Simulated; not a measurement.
# SrTiO3: what changed settings do, part 2 of 2

Aim: change settings of a sound input for SrTiO3 at random, sound and unsound, see how each run ends, and step back from each failure until it runs.

DFT PBE, scalar-relativistic, plane waves, PAW for the reference; the trials change it, as their inputs show. Earlier steps stand in the parts before.

These settings were drawn at random to show what each does; none of the numbers is a converged property of the crystal.

The input of step 2, to which the differences refer:

```yaml
crystal:
  lattice:
    - [3.91270131, 0.0, 0.0]
    - [0.0, 3.91270131, 0.0]
    - [0.0, 0.0, 3.91270131]
  atoms:
    - { symbol: Sr, position: [0.0, 0.0, 0.0] }
    - { symbol: Ti, position: [0.5, 0.5, 0.5], spin: 1.0 }
    - { symbol: O, position: [0.5, 0.0, 0.5] }
    - { symbol: O, position: [0.5, 0.5, 0.0] }
    - { symbol: O, position: [0.0, 0.5, 0.5] }
basis:
  ecutwfc: 420
kpoints:
  mp_grid: { grid: [4, 4, 4] }
hamiltonian:
  xc: pbe
scf:
  occupations: { method: gaussian, width: 0.1 }
  lower_state_search: "off"
output:
  forces: true
  stress: true
  eigenvalues: true
  populations: true
magnetization:
  spin_polarized: true
```

## 10. Trial 6, with the wavefunction cutoff set back

Input file input.yaml:

```yaml
crystal:
  lattice:
    - [3.91270131, 0.0, 0.0]
    - [0.0, 3.91270131, 0.0]
    - [0.0, 0.0, 3.91270131]
  atoms:
    - { symbol: Sr, position: [0.0, 0.0, 0.0] }
    - { symbol: Ti, position: [0.5, 0.5, 0.5] }
    - { symbol: O, position: [0.5, 0.0, 0.5] }
    - { symbol: O, position: [0.5, 0.5, 0.0] }
    - { symbol: O, position: [0.0, 0.5, 0.5] }
basis:
  ecutwfc: 420
kpoints:
  mp_grid: { grid: [1, 1, 1] }
hamiltonian:
  xc: pbe
  dispersion: d3bj
scf:
  occupations: { method: gaussian, width: 0.1 }
  n_extra_bands: 12
  mixing: { algorithm: msr1, beta: 0.37, q_tf: 0.52 }
  initial_density: { chi_scale: 0, normalization: atom }
  max_iter: 72
output:
  forces: true
  stress: true
  eigenvalues: true
  bader: true
```

The run is started by

```console
dft run input.yaml --threads 1 --pin off --max-ram 1331MiB --backend cpu --events-out ev --progress --plain --runs-dir out
```

Standard output:

```text
Warning: RAYON_NUM_THREADS=1 ignored (pool sized by the plan → 1); use --threads N
scf.n_extra_bands = 12 over 20 filled bands (N_el = 40.0): the run solves 32 bands
Engine: dft, x86_64-unknown-linux-gnu
Pseudopotentials: kind: paw
Pseudopotential: Sr, paw, valence charge 10, recommended cutoff 420 eV (normal), Sr.paw
Pseudopotential: Ti, paw, valence charge 12, recommended cutoff 420 eV (normal), Ti.paw
Pseudopotential: O, paw, valence charge 6, recommended cutoff 420 eV (normal), O.paw
Functional definition: PBE
  parameter kappa = 0.804
  parameter beta = 0.06672455060314922
  exchange = pbe_x(kappa = kappa, mu = beta*pi^2/3)
  correlation = pbe_c(beta = beta)
Crystal: 5 atoms, lattice volume = 59.900 Å³
Basis set: ecut = 420 eV, 1189 PW (Γ), exchange–correlation on 54×54×54 points (8 copies of the dense FFT grid, shifted against one another)
Bands: 32, of which v1, the nominal top of the filled ones, is band 20 counted from 1 (19 counted from 0)
Symmetry: 48 space group operations
Space group: Pm-3m (ITA 221), of the structure as read, at distance tolerance 3.9e-5 Å
k-points: 1
Non-local potential: Sr, projectors of the file, l = 0: 3, l = 1: 2, l = 2: 2
Non-local potential: Ti, projectors of the file, l = 0: 3, l = 1: 2, l = 2: 3, l = 3: 1
Non-local potential: O, projectors of the file, l = 0: 2, l = 1: 2, l = 2: 1
PAW form: soft (Blöchl's): semilocal exchange-correlation on the pseudo side does not see the compensation charge
PAW one-centre angular grid: Sr, 110 points (default); XC on 64 Gauss nodes
PAW one-centre angular grid: Ti, 590 points (default); XC on 64 Gauss nodes
PAW one-centre angular grid: O, 110 points (default); XC on 64 Gauss nodes
Initial density: superposition of atomic densities (neutral atoms: chi_scale 0, normalization atom)
Initial wavefunctions: pseudopotential atomic-orbital guess
Functional: x = pbe(κ = 0.804, μ = 0.2195149727645171), c = pbe(β = 0.06672455060314922)
SCF iter   1: F=—  HF=-7752.189828 eV  |F-HF|=—  |Δ(HF+E_count)|=         —  Δρ=2.63e-1  dr2=4.36e1  ethr=3.10e-3  ⟨swp⟩=6.0  Hψ=143  notcnv=0
preconditioner: auto → none  [insulator: Δε(μ)=6.322 eV  Ē_g=20.305 eV  σ=0.100 eV  W_gap=1.00  n_scr=0 (ndim 8)  ℏωp=29.6 eV  f_vac=0.000  D(μ)=0.00/eV (n_scr^D=0)  ε∞_Penn≈3.1]
SCF iter   2: F=—  HF=-7746.821291 eV  |F-HF|=—  |Δ(HF+E_count)|=    5.37e0  Δρ=4.60e-1  dr2=1.43e2  ethr=3.10e-3  ⟨swp⟩=4.0  Hψ=83  notcnv=0  defer=7  recentre
SCF iter   3: F=—  HF=-7744.690151 eV  |F-HF|=—  |Δ(HF+E_count)|=    2.13e0  Δρ=1.78e-1  dr2=2.25e1  ethr=3.10e-3  ⟨swp⟩=5.0  Hψ=113  notcnv=0  defer=1
SCF iter   4: F=—  HF=-7739.629177 eV  |F-HF|=—  |Δ(HF+E_count)|=    5.06e0  Δρ=1.10e-1  dr2=9.52e0  ethr=3.10e-3  ⟨swp⟩=4.0  Hψ=79  notcnv=0  defer=1
SCF iter   5: F=—  HF=-7740.785039 eV  |F-HF|=—  |Δ(HF+E_count)|=    1.16e0  Δρ=4.14e-1  dr2=1.24e2  ethr=3.10e-3  ⟨swp⟩=3.0  Hψ=73  notcnv=0  defer=7  recentre
SCF iter   6: F=—  HF=-7738.332022 eV  |F-HF|=—  |Δ(HF+E_count)|=    2.45e0  Δρ=9.90e-2  dr2=7.08e0  ethr=3.10e-3  ⟨swp⟩=3.0  Hψ=53  notcnv=0  defer=7
SCF iter   7: F=—  HF=-7737.357734 eV  |F-HF|=—  |Δ(HF+E_count)|=   9.74e-1  Δρ=2.80e-2  dr2=5.85e-1  ethr=3.10e-3  ⟨swp⟩=2.0  Hψ=45  notcnv=0  defer=7
SCF iter   8: F=—  HF=-7737.372136 eV  |F-HF|=—  |Δ(HF+E_count)|=   1.44e-2  Δρ=6.24e-2  dr2=2.83e0  ethr=1.46e-3  ⟨swp⟩=2.0  Hψ=27  notcnv=0  defer=7  recentre
SCF iter   9: F=—  HF=-7737.349478 eV  |F-HF|=—  |Δ(HF+E_count)|=   2.27e-2  Δρ=5.06e-3  dr2=1.80e-2  ethr=1.46e-3  ⟨swp⟩=1.0  Hψ=25  notcnv=0  defer=7
SCF iter  10: F=—  HF=-7737.349451 eV  |F-HF|=—  |Δ(HF+E_count)|=   2.74e-5  Δρ=4.43e-3  dr2=1.43e-2  ethr=4.50e-5  ⟨swp⟩=1.0  Hψ=25  notcnv=0  defer=7
[... 3 lines left out ...]
SCF iter  14: F=—  HF=-7737.346434 eV  |F-HF|=—  |Δ(HF+E_count)|=   2.88e-3  Δρ=7.65e-4  dr2=4.24e-4  ethr=7.49e-9  ⟨swp⟩=2.0  Hψ=55  notcnv=0  defer=7
SCF iter  15: F=—  HF=-7737.346433 eV  |F-HF|=—  |Δ(HF+E_count)|=   6.78e-7  Δρ=6.65e-4  dr2=3.22e-4  ethr=7.49e-9  ⟨swp⟩=1.0  Hψ=25  notcnv=0  defer=7
SCF iter  16: F=—  HF=-7737.346433 eV  |F-HF|=—  |Δ(HF+E_count)|=   3.54e-7  Δρ=6.39e-4  dr2=2.96e-4  ethr=7.49e-9  ⟨swp⟩=1.0  Hψ=25  notcnv=0  defer=7
SCF iter  17: F=—  HF=-7737.346432 eV  |F-HF|=—  |Δ(HF+E_count)|=   1.20e-6  Δρ=4.89e-4  dr2=1.73e-4  ethr=7.49e-9  ⟨swp⟩=1.0  Hψ=25  notcnv=0  defer=7
SCF iter  18: F=—  HF=-7737.346431 eV  |F-HF|=—  |Δ(HF+E_count)|=   8.75e-7  Δρ=3.33e-4  dr2=8.06e-5  ethr=7.49e-9  ⟨swp⟩=1.0  Hψ=25  notcnv=0  defer=7
SCF iter  19: F=—  HF=-7737.346430 eV  |F-HF|=—  |Δ(HF+E_count)|=   5.02e-7  Δρ=1.92e-4  dr2=2.67e-5  ethr=7.49e-9  ⟨swp⟩=1.0  Hψ=25  notcnv=0  defer=7
SCF iter  20: F=—  HF=-7737.346430 eV  |F-HF|=—  |Δ(HF+E_count)|=   2.20e-7  Δρ=6.66e-5  dr2=3.21e-6  ethr=7.49e-9  ⟨swp⟩=1.0  Hψ=25  notcnv=0  defer=7
SCF iter  21: F=—  HF=-7737.346430 eV  |F-HF|=—  |Δ(HF+E_count)|=   1.87e-8  Δρ=4.07e-5  dr2=1.20e-6  ethr=7.49e-9  ⟨swp⟩=1.0  Hψ=25  notcnv=0  defer=7
SCF iter  22: F=—  HF=-7737.346430 eV  |F-HF|=—  |Δ(HF+E_count)|=   1.00e-8  Δρ=1.34e-5  dr2=1.30e-7  ethr=3.00e-9  ⟨swp⟩=1.0  Hψ=25  notcnv=0  defer=7
SCF iter  23: F=-7737.346430 eV  HF=-7737.346430 eV  |F-HF|=3.08e-9  |Δ(HF+E_count)|=   1.22e-9  Δρ=2.17e-6  dr2=3.36e-9  ethr=2.50e-10  ⟨swp⟩=8.0  Hψ=117  notcnv=0
SCF 1 converged in 23 iterations: F = -7737.346430 eV  dr2 = 3.36e-9
```

Wall time 45 s (1 thread of an x86-64 CPU, shared host).

Time ran out before the run ended; nothing from it is used below.

The trial was not followed further.

## 11. Summary of the trials

This closing draws on all 2 parts.

```
trial                                                                                                                                   keys drawn  first outcome                 set back  last run, energy against the reference (per atom)  its CPU time
    1                                                                                      the SCF limits, the k-points, the occupations, the task      converged                     none                                            149 meV           2 s
    2                                                      the band count, the structure, the wavefunction cutoff, the k-points, the spin settings      converged                     none                                            174 meV         4.3 s
    3  the wavefunction cutoff, the SCF limits, the k-points, the mixing, the density cutoff, the task, the functional, the grid and accuracy keys        refused                 the task                                                n/a         2.5 s
    4                                                                                                the k-points, the occupations, the potentials      converged                     none                                                n/a         6.2 s
    5                                                                                  the dispersion correction, the k-points, the density cutoff      converged                     none                                                n/a         2.9 s
    6                              the band count, the dispersion correction, the wavefunction cutoff, the k-points, the mixing, the outputs asked        refused  the wavefunction cutoff                                                n/a          45 s
```

Of the 6 drawn inputs in this table 4 converged at once. Energies (at zero smearing) are compared only where functional, U, dispersion, potentials, charge, fields and number of atoms are the reference's. These settings were drawn at random to show what each does; none of the numbers is a converged property of the crystal.
